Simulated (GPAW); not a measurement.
# Sn3Te (Pm-3m) in GPAW: further runs, part 2 of 2

GPAW 26.7.0. Earlier steps stand in the parts before.

**5. Equation of state, PBE**

run.py reads:

```python
from ase import Atoms
from ase.eos import EquationOfState
from ase.io import Trajectory
from ase.units import GPa
from gpaw import GPAW, PW

atoms = Atoms(['Te', 'Sn', 'Sn', 'Sn'],
              cell=[[4.865622, 0.0, 0.0],
                    [0.0, 4.865622, 0.0],
                    [0.0, 0.0, 4.865622]],
              scaled_positions=[[0.0, 0.0, 0.0],
                                [0.0, 0.5, 0.5],
                                [0.5, 0.0, 0.5],
                                [0.5, 0.5, 0.0]],
              pbc=True)

traj = Trajectory('eos.traj', 'w')
volumes, energies = [], []
for x in [0.94, 0.96, 0.98, 1.0, 1.02, 1.04, 1.06]:
    a = atoms.copy()
    a.set_cell(atoms.cell * x**(1 / 3), scale_atoms=True)
    calc = GPAW(mode=PW(600),
                xc='PBE',
                kpts={'size': (6, 6, 6), 'gamma': True},
                occupations={'name': 'fermi-dirac', 'width': 0.05},
                nbands=38,
                convergence={'density': 1e-05, 'energy': 1e-05},
                maxiter=150,
                txt=f'eos-{x:.2f}.txt')
    a.calc = calc
    energies.append(a.get_potential_energy(force_consistent=True))
    volumes.append(a.get_volume())
    p = -a.get_stress()[:3].mean() / GPa
    calc.write(f'eos-{x:.2f}.gpw')
    traj.write(a)
    print(f'{x:.2f} {volumes[-1]:10.4f} A^3 {energies[-1]:14.6f} eV {p:9.3f} GPa', flush=True)

v0, e0, B = EquationOfState(volumes, energies, eos='birchmurnaghan').fit()
print(f'V0 = {v0:.4f} A^3, E0 = {e0:.6f} eV, B0 = {B / GPa:.2f} GPa')
```

Potentials or basis: GPAW PAW data sets (gpaw-data 1.2.1), pw.

Launch:

```bash
OMP_NUM_THREADS=1 python run.py
```

Output:

```text
__  _  _
 | _ |_)|_||  |
 |__||  | ||/\| - 26.7.0

Input parameters:
  mode=PW(ecut=600.0),
  convergence={'density': 1e-05, 'energy': 1e-05},
  kpts=MonkhorstPack(size=(6, 6, 6), gamma=True),
  maxiter=150,
  nbands=38,
  occupations=Occupations(name='fermi-dirac', width=0.05),
  xc=XC(name='PBE')

Diagonalizing LCAO Hamiltonian
Converting LCAO to pw mode
    .-----------.
   /|           |
  / |           |
 *  |           |
 | Sn           |
 |  |           |
 |  .--Sn-------.
 | /     Sn    /
 |/           /
 Te----------*

Atoms  # Å, Bohr magnetons
|   | symbol |        x |        y |        z |    initial magnetic moments |
|---|--------|----------|----------|----------|-----------------------------|
| 0 |     Te | 0.000000 | 0.000000 | 0.000000 | ( 0.0000,  0.0000,  0.0000) |
| 1 |     Sn | 0.000000 | 2.383148 | 2.383148 | ( 0.0000,  0.0000,  0.0000) |
| 2 |     Sn | 2.383148 | 0.000000 | 2.383148 | ( 0.0000,  0.0000,  0.0000) |
| 3 |     Sn | 2.383148 | 2.383148 | 0.000000 | ( 0.0000,  0.0000,  0.0000) |

Unit cell  # Å
| periodic |        x |        y |        z |  lengths |    angles |
|----------|----------|----------|----------|----------|-----------|
|      yes | 4.766296 | 0.000000 | 0.000000 | 4.766296 | 90.000000 |
|      yes | 0.000000 | 4.766296 | 0.000000 | 4.766296 | 90.000000 |
|      yes | 0.000000 | 0.000000 | 4.766296 | 4.766296 | 90.000000 |

Number of symmetries: 48
Symmetry operations  # r_c * U_cc + t_c -> r_c
|    | kind |            matrix            |
|----|------|------------------------------|
|  0 |  E   |  1, 0, 0,  0, 1, 0,  0, 0, 1 |
|  1 |  σ   |  1, 0, 0,  0, 1, 0,  0, 0,-1 |
|  2 |  σ   |  1, 0, 0,  0, 0, 1,  0, 1, 0 |
|  3 |  C4  |  1, 0, 0,  0, 0, 1,  0,-1, 0 |
|  4 |  C4  |  1, 0, 0,  0, 0,-1,  0, 1, 0 |
|  5 |  σ   |  1, 0, 0,  0, 0,-1,  0,-1, 0 |
|  6 |  σ   |  1, 0, 0,  0,-1, 0,  0, 0, 1 |
|  7 |  C2  |  1, 0, 0,  0,-1, 0,  0, 0,-1 |
|  8 |  σ   |  0, 1, 0,  1, 0, 0,  0, 0, 1 |
|  9 |  C2  |  0, 1, 0,  1, 0, 0,  0, 0,-1 |
| 10 |  C3  |  0, 1, 0,  0, 0, 1,  1, 0, 0 |
| 11 |  S6  |  0, 1, 0,  0, 0, 1, -1, 0, 0 |
| 12 |  S6  |  0, 1, 0,  0, 0,-1,  1, 0, 0 |
| 13 |  C3  |  0, 1, 0,  0, 0,-1, -1, 0, 0 |
| 14 |  C4  |  0, 1, 0, -1, 0, 0,  0, 0, 1 |
| 15 |  S4  |  0, 1, 0, -1, 0, 0,  0, 0,-1 |
| 16 |  C3  |  0, 0, 1,  1, 0, 0,  0, 1, 0 |
| 17 |  S6  |  0, 0, 1,  1, 0, 0,  0,-1, 0 |
| 18 |  σ   |  0, 0, 1,  0, 1, 0,  1, 0, 0 |
| 19 |  C4  |  0, 0, 1,  0, 1, 0, -1, 0, 0 |
| 20 |  C2  |  0, 0, 1,  0,-1, 0,  1, 0, 0 |
| 21 |  S4  |  0, 0, 1,  0,-1, 0, -1, 0, 0 |
| 22 |  S6  |  0, 0, 1, -1, 0, 0,  0, 1, 0 |
| 23 |  C3  |  0, 0, 1, -1, 0, 0,  0,-1, 0 |
| 24 |  S6  |  0, 0,-1,  1, 0, 0,  0, 1, 0 |
| 25 |  C3  |  0, 0,-1,  1, 0, 0,  0,-1, 0 |
| 26 |  C4  |  0, 0,-1,  0, 1, 0,  1, 0, 0 |
| 27 |  σ   |  0, 0,-1,  0, 1, 0, -1, 0, 0 |
| 28 |  S4  |  0, 0,-1,  0,-1, 0,  1, 0, 0 |
| 29 |  C2  |  0, 0,-1,  0,-1, 0, -1, 0, 0 |
| 30 |  C3  |  0, 0,-1, -1, 0, 0,  0, 1, 0 |
| 31 |  S6  |  0, 0,-1, -1, 0, 0,  0,-1, 0 |
| 32 |  C4  |  0,-1, 0,  1, 0, 0,  0, 0, 1 |
| 33 |  S4  |  0,-1, 0,  1, 0, 0,  0, 0,-1 |
| 34 |  S6  |  0,-1, 0,  0, 0, 1,  1, 0, 0 |
| 35 |  C3  |  0,-1, 0,  0, 0, 1, -1, 0, 0 |
| 36 |  C3  |  0,-1, 0,  0, 0,-1,  1, 0, 0 |
| 37 |  S6  |  0,-1, 0,  0, 0,-1, -1, 0, 0 |
| 38 |  σ   |  0,-1, 0, -1, 0, 0,  0, 0, 1 |
| 39 |  C2  |  0,-1, 0, -1, 0, 0,  0, 0,-1 |
| 40 |  σ   | -1, 0, 0,  0, 1, 0,  0, 0, 1 |
| 41 |  C2  | -1, 0, 0,  0, 1, 0,  0, 0,-1 |
| 42 |  C2  | -1, 0, 0,  0, 0, 1,  0, 1, 0 |
| 43 |  S4  | -1, 0, 0,  0, 0, 1,  0,-1, 0 |
| 44 |  S4  | -1, 0, 0,  0, 0,-1,  0, 1, 0 |
| 45 |  C2  | -1, 0, 0,  0, 0,-1,  0,-1, 0 |
| 46 |  C2  | -1, 0, 0,  0,-1, 0,  0, 0, 1 |
| 47 |  i   | -1, 0, 0,  0,-1, 0,  0, 0,-1 |

BZ-sampling:
  Number of BZ points: 216
  Number of IBZ points: 20

  Monkhorst-Pack size: [6, 6, 6]
  Monkhorst-Pack shift: [0.08333333333333333, 0.08333333333333333, 0.08333333333333333]

K-points  # in reciprocal-cell coordinates
|     |                                coordinates |     weight |
|-----|--------------------------------------------|------------|
|   0 | (  0.00000000,   0.00000000,   0.00000000) | 0.00462963 |
|   1 | (  0.16666667,   0.00000000,   0.00000000) | 0.02777778 |
|   2 | (  0.16666667,   0.16666667,   0.00000000) | 0.05555556 |
|   3 | (  0.16666667,   0.16666667,   0.16666667) | 0.03703704 |
|   4 | (  0.33333333,   0.00000000,   0.00000000) | 0.02777778 |
|   5 | (  0.33333333,   0.16666667,   0.00000000) | 0.11111111 |
|   6 | (  0.33333333,   0.16666667,   0.16666667) | 0.11111111 |
|   7 | (  0.33333333,   0.33333333,   0.00000000) | 0.05555556 |
|   8 | (  0.33333333,   0.33333333,   0.16666667) | 0.11111111 |
|   9 | (  0.33333333,   0.33333333,   0.33333333) | 0.03703704 |
| ... |                                            |            |
|  19 | (  0.50000000,   0.50000000,   0.50000000) | 0.00462963 |

Plane wave coefficients: 3695
Cutoff: 600.0 eV

Spin-components: 1 (collinear spins)
Bands:           38
Projectors:      23
Spin-degeneracy: 2
Datatype:        complex128

Parallelization:
  kpt:    1
  domain: 1
  band:   1

Density:
  Valence electrons: 48.0
  Components: 1
  Grid points: [27 27 27]
  Charge: 0.0  # |e|

Potential:
  Grid points: [27 27 27]

species:
  Te:
    name:    Tellurium
    Z:       52.0
    valence: 6
    core:    46
    charge:  0.0  # [|e|]
    compensation charges:
      type: gauss
      rc: 0.36  # [Å]
      lmax: 2
    cutoffs:
      filter: 2.09  # [Å]
      core: 3.17  # [Å]
    projectors
    | kind |    occ | energy [eV] | rcut [Å] |
    |------|--------|-------------|----------|
    |   5s |  2.000 |     -15.089 |    1.180 |
    |   5p |  4.000 |      -5.955 |    1.196 |
    |    s |        |      12.123 |    1.180 |
    |    p |        |      21.256 |    1.196 |
    |    d |        |       0.000 |    1.238 |

    Using partial waves for Te as LCAO basis

  Sn:
    name:    Tin
    Z:       50.0
    valence: 14
    core:    36
    charge:  0.0  # [|e|]
    compensation charges:
      type: gauss
      rc: 0.38  # [Å]
      lmax: 2
    cutoffs:
      filter: 2.23  # [Å]
      core: 2.35  # [Å]
    projectors
    | kind |    occ | energy [eV] | rcut [Å] |
    |------|--------|-------------|----------|
    |   5s |  2.000 |     -10.538 |    1.201 |
    |   5p |  2.000 |      -3.696 |    1.270 |
    |   4d | 10.000 |     -25.845 |    1.185 |
    |    s |        |      16.674 |    1.201 |
    |    p |        |      23.515 |    1.270 |
    |    d |        |       1.367 |    1.185 |

    Using partial waves for Sn as LCAO basis

Reference energy: -688822.763355  # eV

eigensolver:
  PPCG
  Converge bands: occupied
  niter=2

density mixing:
  MSR1-Mixer
  Pratt-step length: 0.05
  Maximum mixing coefficient: 0.75
  Old densities: 10
  SVD Regularization: 0.005
  Good broyden scale: 1.0
  Trust region scale: 1.0
  Backstep threshold: 4.0
  History deletion threshold: 6.0
  Fourier metric: weight=20.0, sigma=0.015

occupation numbers:
  Fermi-Dirac:
    width: 0.0500  # eV

poisson solver:
  ecut: 4800.0  # eV

xc functional:
  name: PBE with 2 nearest neighbor stencil

convergence criteria:
- Maximum integral of absolute [dens]ity change: 1e-05 electrons / valence electron
- Maximum [total energy] change in last 3 cyles: 1e-05 eV / valence electron
- Maximum integral of absolute [eigenst]ate change: 4e-08 eV^2 / valence electron
maximum number of iterations: 150

SCF iterations
|iter     | |      energy | eigst |  dens |
|---------|-|-------------|-------|-------|
|iter:   1| |  -14.886441 | +0.29 |       |
|iter:   2| |  -15.002594 | -1.68 | -1.75 |
|iter:   3| |  -14.996728 | -2.38 | -1.76 |
|iter:   4| |  -14.968838 | -3.24 | -2.00 |
|iter:   5| |  -14.966341 | -4.41 | -2.52 |
|iter:   6| |  -14.966147 | -4.89 | -2.92 |
|iter:   7| |  -14.966186c| -5.07 | -3.31 |
|iter:   8| |  -14.966189c| -6.92 | -4.37 |
|iter:   9| |  -14.966189c| -7.15 | -4.71 |
|iter:  10| |  -14.966189c| -8.18c| -5.54c|

Converged in 10 steps
Energy contributions relative to reference atoms: (reference = -688822.763355)

Energy contributions:
  Kinetic:          25.637329
  Coulomb:         -24.044769
  Zero:              0.121732
  External:          0.000000
  Xc:              -16.667088
  Entropy:          -0.026788
  Spinorbit:         0.000000
  ----------------------------
  Free energy:     -14.979583
  Extrapolated:    -14.966189

dipole moment: (-36.531428, -36.531428, -36.531428)  # |e|*Ang

Fermi level: 7.654
Eigenvalues  # (at kpt = [0.000, 0.000, 0.000])
| band index |      eig [eV] | occ [0-2] |
|------------|---------------|-----------|
|          0 |       -13.990 |     2.000 |
|        ... |               |           |
|         14 |       -13.758 |     2.000 |
|         15 |        -5.061 |     2.000 |
|         16 |        -0.371 |     2.000 |
|         17 |         2.708 |     2.000 |
|         18 |         2.708 |     2.000 |
|         19 |         3.175 |     2.000 |
[... 8 lines left out ...]
|         28 |        12.317 |     0.000 |
|         29 |        12.618 |     0.000 |
|        ... |               |           |
|         37 |        18.586 |     0.000 |

No gap
No difference between direct/indirect transitions

Stress tensor  # eV/Ang^3
|         x |         y |         z |
|-----------|-----------|-----------|
| -0.019903 |  0.000000 |  0.000000 |
|  0.000000 | -0.019903 |  0.000000 |
|  0.000000 |  0.000000 | -0.019903 |

# Writing to eos-0.94.gpw (mode='')
```

Wall time 5.3 min (1 thread of AMD EPYC 7R43 (Zen 3), shared host); peak memory 0.44 GiB.

Results:

```
Equilibrium volume                      : 28.88 Å³/atom
Bulk modulus                            : 44 GPa
Pressure derivative of the bulk modulus : 3.9
```

Energy against volume, from the lowest point:
```tsv
volume (Å³/atom)	energy (meV/atom)
27.070	17.13
27.646	7.67
28.222	2.08
28.798	0.00
29.373	1.12
29.949	5.11
30.525	11.72
```

The run has no spin-orbit coupling, so splittings on Te are missing.

**6. Summary**

| task | level | potentials or basis | band path | band points | pressure (GPa) |
| --- | --- | --- | --- | --- | --- |
| band structure | PBEsol | PAW data sets generated in the run's folder for this functional, pw | GXMGRX,MR | 100 | -2.6 |
| band structure | LDA | the program's PAW data sets (release 1.2.1) made for this functional, pw | GXMGRX,MR | 100 | -3.7 |
| equation of state | LDA | the program's PAW data sets (release 1.2.1) made for this functional, pw | - | - | - |
| equation of state | PBE | GPAW PAW data sets (gpaw-data 1.2.1), pw | - | - | - |

Alike in all rows: no spin polarisation; cell as given; k mesh 6 × 6 × 6; cutoff (eV) 600; smearing fermi-dirac 0.05 eV.

Caveats: spin-orbit coupling is left out, which moves the levels of the heavy elements (some runs); the minimum lies near or beyond the end of the volumes run (some runs).

Absolute energies hang on the potentials; compare differences alone.
